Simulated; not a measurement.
# Migration of Li in TiO2, part 3 of 4

How high is the barrier in TiO2 when interstitial Li hops to an equivalent place? Supercell of 24 sites with charge +1; relaxed ends, then a climbing-image band.

DFT PBE, scalar-relativistic, plane waves, PAW.

**5. The log goes on: Li interstitial, charge +1, atoms relaxed**

Output, continued:

```text
SCF iter   3: F=—  HF=-29326.200519 eV  |F-HF|=—  |Δ(HF+E_count)|=   1.32e-4  Δρ=3.85e-4  dr2=3.30e-4  ethr=5.66e-7  ⟨swp⟩=2.0  Hψ=2131  notcnv=0  defer=267
SCF iter   4: F=—  HF=-29326.200153 eV  |F-HF|=—  |Δ(HF+E_count)|=   3.66e-4  Δρ=9.15e-5  dr2=2.37e-5  ethr=1.70e-7  ⟨swp⟩=2.0  Hψ=2113  notcnv=0  defer=267
SCF iter   5: F=—  HF=-29326.200153 eV  |F-HF|=—  |Δ(HF+E_count)|=   5.08e-7  Δρ=5.46e-5  dr2=7.35e-6  ethr=1.22e-8  ⟨swp⟩=2.0  Hψ=2322  notcnv=0  defer=267
SCF iter   6: F=—  HF=-29326.200152 eV  |F-HF|=—  |Δ(HF+E_count)|=   1.79e-7  Δρ=2.61e-5  dr2=1.86e-6  ethr=3.79e-9  ⟨swp⟩=2.0  Hψ=2307  notcnv=0  defer=267
SCF iter   7: F=-29326.200152 eV  HF=-29326.200152 eV  |F-HF|=1.15e-7  |Δ(HF+E_count)|=   4.58e-8  Δρ=1.09e-5  dr2=3.66e-7  ethr=5.27e-10  ⟨swp⟩=13.4  Hψ=12077  notcnv=0
SCF 8 converged in 7 iterations: F = -29326.200152 eV  dr2 = 3.66e-7
relax step   8: F+E_penalty+E_count = -29326.20015231 eV  Δ(F+E_penalty+E_count) = -2.517e-3 eV  max|allowed force component| = 2.585e-2 eV/Å  Δτ_max = 0.0151 Å  (7 SCF iters, dr2 threshold 1.02e-6 eV, accepted)
SCF iter   1: F=—  HF=-29326.200655 eV  |F-HF|=—  |Δ(HF+E_count)|=         —  Δρ=4.69e-4  dr2=5.04e-4  ethr=3.55e-6  ⟨swp⟩=2.0  Hψ=2956  notcnv=0  defer=267
preconditioner: auto → Resta (q_TF=auto, 2.606 Å⁻¹)  ε∞=8.6  [insulator: Δε(μ)=2.090 eV  Ē_g=9.554 eV  σ=0.020 eV  W_gap=1.00  n_scr=68 (ndim 8)  ℏωp=26.3 eV  f_vac=0.022  D(μ)=0.00/eV (n_scr^D=0)  ε∞_Penn≈8.6]
SCF iter   2: F=—  HF=-29326.200621 eV  |F-HF|=—  |Δ(HF+E_count)|=   3.37e-5  Δρ=2.39e-4  dr2=1.03e-4  ethr=2.60e-7  ⟨swp⟩=2.1  Hψ=2756  notcnv=0  defer=267
SCF iter   3: F=—  HF=-29326.200621 eV  |F-HF|=—  |Δ(HF+E_count)|=   6.56e-7  Δρ=1.18e-4  dr2=3.76e-5  ethr=5.30e-8  ⟨swp⟩=2.0  Hψ=2091  notcnv=0  defer=267
SCF iter   4: F=—  HF=-29326.200302 eV  |F-HF|=—  |Δ(HF+E_count)|=   3.19e-4  Δρ=4.18e-5  dr2=5.98e-6  ethr=1.94e-8  ⟨swp⟩=2.0  Hψ=2687  notcnv=0  defer=267
SCF iter   5: F=—  HF=-29326.200301 eV  |F-HF|=—  |Δ(HF+E_count)|=   7.12e-7  Δρ=2.10e-5  dr2=1.10e-6  ethr=3.08e-9  ⟨swp⟩=2.0  Hψ=2110  notcnv=0  defer=267
SCF iter   6: F=—  HF=-29326.200302 eV  |F-HF|=—  |Δ(HF+E_count)|=   2.62e-7  Δρ=1.53e-5  dr2=5.91e-7  ethr=5.67e-10  ⟨swp⟩=2.0  Hψ=2687  notcnv=0  defer=267
SCF iter   7: F=-29326.200301 eV  HF=-29326.200301 eV  |F-HF|=1.18e-8  |Δ(HF+E_count)|=   4.15e-8  Δρ=3.70e-6  dr2=3.53e-8  ethr=5.15e-11  ⟨swp⟩=10.0  Hψ=11592  notcnv=0
SCF 9 converged in 7 iterations: F = -29326.200301 eV  dr2 = 3.53e-8
relax step   9: F+E_penalty+E_count = -29326.20030149 eV  Δ(F+E_penalty+E_count) = -1.492e-4 eV  max|allowed force component| = 3.063e-3 eV/Å  Δτ_max = 0.0106 Å  (7 SCF iters, accepted)
SCF converged after 7 iterations
Free energy (F): -29326.200301 eV
Harris-Foulkes:  -29326.200301 eV  (|F-HF|=1.18e-8)
Internal energy: -29326.200301 eV  (E = F + TS)
E sigma→0 (E₀):  -29326.200301 eV
Fermi energy:    9.964258 eV
--- Per-component energies (eV) ---
  E_band       = -1646.806482
  E_kinetic    = 4995.536777
  E_local      = -12421.460843  (includes V_loc(G=0)·N_el)
  E_nonlocal   = 750.835164
  E_hartree    = 4720.496511
  E_xc         = -1974.078144
  E_vxc        = -2500.038373  (∫ρ·V_xc dr)
  E_paw        = -10906.664523  (= ΣΔE_a)
  E_vpaw       = -1912.711025  (= ΣTr[D̂ρ^β])
  E_aug_tail   = 0.040006  (compensation charges beyond the density's cutoff)
  E_ewald      = -14490.905251
  E_smearing   = -0.000000  (= −TS)
  E_closure    = 0.000000  (closes the sum)
  E_deformation_potential = 19.096975  (in the stress; not in F)
  Σ components = -29326.200301   (vs F -29326.200301, Δ=0.00e0)
--- Forces (eV/Å), atoms counted from 1 ---
  atom   1  Ti     0.00050557     0.00007764    -0.00161206
  atom   2  Ti     0.00103466     0.00087398     0.00184622
  atom   3  Ti    -0.00110524     0.00043602     0.00027728
  atom   4  Ti    -0.00033537    -0.00160112     0.00065561
  atom   5  Ti    -0.00116104     0.00200099    -0.00134731
  atom   6  Ti     0.00059559     0.00127844     0.00153287
  atom   7  Ti     0.00145668    -0.00165235    -0.00075666
  atom   8  Ti    -0.00131408    -0.00096060     0.00033497
  atom   9  O      0.00011586    -0.00154285     0.00305903
  atom  10  O      0.00165011     0.00063795    -0.00099725
  atom  11  O     -0.00168862    -0.00225952     0.00112809
  atom  12  O     -0.00016449     0.00189267    -0.00163550
  atom  13  O      0.00276534    -0.00260847    -0.00254963
  atom  14  O     -0.00068516     0.00119518     0.00117759
  atom  15  O      0.00032544     0.00003019    -0.00203710
  atom  16  O     -0.00236734    -0.00012291     0.00192331
  atom  17  O      0.00280728    -0.00041708     0.00099759
  atom  18  O     -0.00170685     0.00187750    -0.00219705
  atom  19  O      0.00075807    -0.00108075     0.00113707
  atom  20  O     -0.00154383     0.00115021    -0.00238730
  atom  21  O      0.00197020     0.00223743     0.00225616
  atom  22  O      0.00018605    -0.00184870    -0.00155318
  atom  23  O     -0.00066933     0.00100024     0.00260597
  atom  24  O     -0.00161929    -0.00077898    -0.00087278
  atom  25  Li     0.00019256     0.00018687    -0.00108333
  max |Σ_I F_I| component: 9.74e-5 eV/Å
--- Band table (eV; the first three rows and the last of 14) ---
  k-point 0: bands = ["-47.7798", "-47.7642", "-47.7574", "-47.7568", "-47.7483", "-47.7470", "-47.7338", "-47.7321", "-33.6586", "-24.3172", "-24.3129", "-24.1306", "-24.1300", "-24.1015", "-24.1012", "-24.0795", "-24.0793", "-24.0664", "-24.0590", "-24.0436", "-24.0331", "-23.9680", "-23.9678", "-23.9502", "-23.9494", "-23.9438", "-23.9378", "-23.9321", "-23.9313", "-23.9268", "-23.9150", "-23.8995", "-23.8687", "-9.0696", "-8.0782", "-8.0780", "-7.9773", "-7.9772", "-7.9568", "-7.7341", "-7.7333", "-7.7103", "-7.6979", "-7.6401", "-7.5999", "-7.5823", "-7.5430", "-7.3212", "-7.3201", "3.4047", "3.8584", "4.1593", "4.1604", "4.2360", "4.2369", "4.2773", "4.4490", "4.4869", "4.5163", "4.5502", "4.5899", "4.7443", "5.2568", "5.2581", "5.2950", "5.3365", "5.3379", "5.5915", "6.0819", "6.0852", "6.2569", "6.2577", "6.3756", "6.3768", "6.3912", "6.5503", "6.5525", "6.8717", "6.9479", "6.9630", "7.0283", "7.0751", "7.1456", "7.1469", "7.1939", "7.2175", "7.2191", "7.4943", "7.5874", "7.5999", "7.6008", "7.6504", "7.6799", "8.2557", "8.3621", "8.3630", "8.9192", "11.0093", "11.3162", "11.4850", "11.5728", "11.5738", "11.7524", "11.7652", "11.7664", "11.8655", "11.8682", "11.9686", "11.9822", "12.0569", "12.1463", "12.2492", "12.2499", "12.2847", "12.3700", "12.4010", "12.4035", "12.4889", "12.8432", "12.8444", "13.3496", "13.5750"]
  k-point 1: bands = ["-47.7698", "-47.7695", "-47.7693", "-47.7567", "-47.7461", "-47.7376", "-47.7356", "-47.7350", "-33.6586", "-24.2875", "-24.2871", "-24.2201", "-24.2072", "-24.1086", "-24.0956", "-24.0737", "-24.0732", "-24.0116", "-24.0103", "-24.0100", "-23.9991", "-23.9854", "-23.9690", "-23.9467", "-23.9451", "-23.9445", "-23.9408", "-23.9295", "-23.9288", "-23.9281", "-23.9222", "-23.9104", "-23.9102", "-8.8044", "-8.3957", "-8.3955", "-8.2002", "-7.8515", "-7.7890", "-7.7299", "-7.6759", "-7.6757", "-7.6105", "-7.6100", "-7.5694", "-7.4698", "-7.4187", "-7.4179", "-7.4007", "3.7203", "3.7208", "3.7724", "4.1009", "4.3500", "4.4070", "4.4920", "4.4931", "4.5643", "4.5750", "4.5917", "4.9828", "4.9846", "4.9946", "5.0481", "5.1104", "5.1119", "5.3279", "5.4941", "5.6167", "5.6187", "5.9590", "6.2955", "6.3474", "6.4912", "6.5250", "6.6028", "6.6841", "6.6878", "6.8729", "6.8742", "7.0399", "7.0413", "7.3060", "7.3163", "7.3180", "7.4972", "7.4979", "7.6537", "7.6548", "7.6929", "7.7257", "7.9672", "7.9698", "7.9709", "8.0568", "8.1962", "8.7518", "11.2238", "11.2255", "11.3694", "11.4627", "11.4775", "11.6077", "11.7148", "11.7160", "11.7207", "11.7556", "11.9056", "11.9439", "11.9445", "12.1780", "12.2699", "12.2706", "12.2754", "12.4837", "12.4858", "12.5634", "12.8281", "12.9023", "12.9034", "13.3747", "13.6976"]
  k-point 2: bands = ["-47.7752", "-47.7647", "-47.7640", "-47.7613", "-47.7431", "-47.7408", "-47.7370", "-47.7335", "-33.6586", "-24.2955", "-24.2871", "-24.2208", "-24.2135", "-24.0955", "-24.0818", "-24.0627", "-24.0542", "-24.0184", "-24.0094", "-24.0018", "-23.9927", "-23.9804", "-23.9742", "-23.9677", "-23.9573", "-23.9463", "-23.9437", "-23.9375", "-23.9342", "-23.9288", "-23.9236", "-23.9190", "-23.8996", "-8.8406", "-8.3734", "-8.1004", "-8.0117", "-7.9700", "-7.9329", "-7.7996", "-7.7358", "-7.7245", "-7.6655", "-7.5946", "-7.5633", "-7.4971", "-7.4760", "-7.4167", "-7.3671", "3.6634", "3.9167", "4.1789", "4.3124", "4.3418", "4.4535", "4.4656", "4.5040", "4.5922", "4.6751", "4.7905", "4.7987", "4.8524", "4.9212", "4.9403", "5.1895", "5.2581", "5.2881", "5.5446", "5.8678", "5.9724", "6.0777", "6.1519", "6.3130", "6.3510", "6.4489", "6.5449", "6.5903", "6.6295", "6.7390", "6.7863", "6.8949", "6.9521", "7.0051", "7.0920", "7.2829", "7.3315", "7.4761", "7.5027", "7.5968", "7.6492", "7.6887", "7.7484", "7.8923", "8.0096", "8.0945", "8.1657", "8.6566", "11.1739", "11.2920", "11.4137", "11.4910", "11.6058", "11.6470", "11.7374", "11.8145", "11.8851", "11.9342", "12.0351", "12.0804", "12.1466", "12.2125", "12.2504", "12.2743", "12.3120", "12.4139", "12.5076", "12.5971", "12.7673", "12.8302", "13.0443", "13.3153", "13.7726"]
  k-point 13: bands = ["-47.7697", "-47.7694", "-47.7662", "-47.7598", "-47.7441", "-47.7400", "-47.7353", "-47.7350", "-33.6586", "-24.2950", "-24.2944", "-24.2248", "-24.2176", "-24.0759", "-24.0624", "-24.0545", "-24.0474", "-24.0129", "-24.0067", "-23.9942", "-23.9916", "-23.9801", "-23.9728", "-23.9713", "-23.9659", "-23.9608", "-23.9525", "-23.9437", "-23.9385", "-23.9350", "-23.9300", "-23.9094", "-23.9091", "-8.5161", "-8.3582", "-8.3491", "-8.0958", "-7.9891", "-7.9617", "-7.8765", "-7.8521", "-7.6326", "-7.5999", "-7.5416", "-7.5126", "-7.5075", "-7.4510", "-7.4435", "-7.4324", "4.0717", "4.1067", "4.1886", "4.2349", "4.2642", "4.4212", "4.5149", "4.6683", "4.7083", "4.7935", "4.9060", "4.9605", "4.9890", "5.0477", "5.0856", "5.1584", "5.4166", "5.4845", "5.6502", "5.6771", "5.7794", "5.8788", "5.8961", "6.1305", "6.1517", "6.2666", "6.4043", "6.4838", "6.5544", "6.5727", "6.6832", "6.7341", "6.7706", "6.8481", "7.1350", "7.1807", "7.2863", "7.3021", "7.3892", "7.5144", "7.6587", "7.8360", "7.9026", "8.0096", "8.0684", "8.1006", "8.1668", "8.4722", "11.2011", "11.2461", "11.2716", "11.5548", "11.6258", "11.6677", "11.7491", "11.8630", "11.9133", "11.9941", "12.0655", "12.0825", "12.2076", "12.2528", "12.3181", "12.3761", "12.4543", "12.6400", "12.6798", "12.7941", "12.8201", "12.8738", "12.9192", "13.0169", "13.9361"]
--- Relaxed structure (9 steps of the walk, 8 accepted, 0 SCFs on fresh bases) ---
  F+E_penalty+E_count = -29326.20030149 eV   max|allowed force component| = 3.063e-3 eV/Å
  atoms:
    - { symbol: Ti, position: [0.49543222016778043, 0.03175824996936136, 0.013274507615003539] }
    - { symbol: Ti, position: [0.2773188383898698, 0.7408394251639643, 0.5087220051393686] }
    - { symbol: Ti, position: [0.019353075668183253, 0.48068741214913535, 0.013284337492986126] }
    - { symbol: Ti, position: [0.7328849688853882, 0.26703126950236966, 0.5087177080635483] }
    - { symbol: Ti, position: [0.10831384844994162, 0.09795676585875415, 0.24120885657152136] }
    - { symbol: Ti, position: [0.8948556328797577, 0.8800610004255971, 0.7367217637897018] }
    - { symbol: Ti, position: [0.6343878137760789, 0.642419034117034, 0.24121448166935736] }
    - { symbol: Ti, position: [0.343355268225867, 0.35581227118854813, 0.7367096184822207] }
    - { symbol: O, position: [0.6205935544811272, 0.9309394410795748, 0.2443588150388356] }
    - { symbol: O, position: [0.3751772492383785, 0.67755568843474, 0.7515572698438256] }
    - { symbol: O, position: [0.13213946720615294, 0.4276376899010016, 0.25624835062042883] }
    - { symbol: O, position: [0.8797200880603022, 0.17950687072677077, 0.7475865459846224] }
    - { symbol: O, position: [0.04748154273429525, 0.24289871729817025, 0.4936667657491876] }
    - { symbol: O, position: [0.8021063909822433, 0.9996629256742839, 0.9984622935980871] }
    - { symbol: O, position: [0.5628953945680286, 0.7544645974669099, 0.5059075855169508] }
    - { symbol: O, position: [0.3081459118943965, 0.4954780878244472, 1.0025191419902448] }
    - { symbol: O, position: [0.19585483873533951, 1.0061873152221386, 0.0025135656581629215] }
    - { symbol: O, position: [0.9476676579767622, 0.7499313945269115, 0.49367311756139054] }
    - { symbol: O, position: [0.697830770310782, 0.4979578370195784, -0.0015422168554560323] }
    - { symbol: O, position: [0.4444962279036539, 0.25058683289030154, 0.5058961193123442] }
    - { symbol: O, position: [0.6255896453951665, 0.3277663580479777, 0.25625572755974924] }
    - { symbol: O, position: [0.36934939415400947, 0.06723296015038843, 0.7475826955898758] }
    - { symbol: O, position: [0.12524775913437064, 0.8125703215629225, 0.244356942201187] }
    - { symbol: O, position: [0.8778627877882015, 0.573154531451058, 0.751558878907412] }
    - { symbol: Li, position: [0.6877951011939234, 0.6866322805480611, 0.8741021859994437] }
```

Wall time 92 s (8 threads of AMD EPYC 7R43 (Zen 3), shared host); peak memory 1.6 GiB.

The steps of the relaxation:

| step | energy from step 1 (eV/cell) | largest force component (eV/Å) |
| --- | --- | --- |
| 1 | 0.0000 | 2.9659 |
| 2 | -0.5433 | 1.2940 |
| 3 | -0.7072 | 0.2855 |
| 4 | -0.7952 | 0.3370 |
| 5x | -0.5775 | 1.0640 |
| 6 | -0.8500 | 0.1499 |
| 7 | -0.8867 | 0.0718 |
| 8 | -0.8892 | 0.0259 |
| 9 | -0.8893 | 0.0031 |

Step 1 is the start. 1 step was tried and not accepted (marked x).

The largest move, 0.21 Å, is shared by several atoms, Ti6 among them.

The maps below use the cell's axes, with the origin moved to put the defect at the centre.

Density in a lattice plane of the grid's cell (edges 6.57 and 7.53 Å, at 0.496 of the third edge), which holds O and Li.

Ten even steps from ' ' (0.03 e/Å³) to '@' (8.82 e/Å³):
```
                ..++**--..              
              ..**@@@@--                
              ::##%%++..                
              ..--::..              ..  
                                        
                                        
                                        
                                        
                    ----                
                  --@@==                
      ..----..    ::::      ....        
    ..++##++..            ......        
    ::****--                            
    ..::::                              
                                        
  ..::::                                
..==**==..    ::::..        ..::::..    
--####--    ::----..        ::==--..    
::==--      ..::..        ..::::..      
                    ....    ..          
```
Columns run along the first of these edges and rows up along the second, over one cell in 20 and 20 even steps from the bottom left corner. Atoms in the plane (fractional): O at (0.19, 0.38), Li at (0.51, 0.51).

ELF in the same plane.

Ten even steps from '0' (0.01) to '9' (0.98):
```
10001321466622420001
32000003623610000234
53000005545300002566
41012103542122013565
10144200101442013443
01343100014542012211
01332000023320000000
00100000000000011000
00001221016710355310
00147774079804777520
02688885066137887510
15874685000167876300
27865873000256653000
27887631000122210000
13432102332000013310
02442036775101367640
35563278886114788840
65562587874137878822
56522788841037888502
22003676223225875100
```
Columns run along the first of these edges and rows up along the second, over one cell in 20 and 20 even steps from the bottom left corner. Atoms in the plane (fractional): O at (0.19, 0.38), Li at (0.51, 0.51).

Both are smooth fields of the valence electrons: close to the nuclei they are not physical.

Outside the cores ELF peaks at 0.84 in the shell around O, 0.7 Å from O; 0.84 beside O, off the lines to its neighbours, 0.7 Å from O.

(Continued in part 4 of 4.)
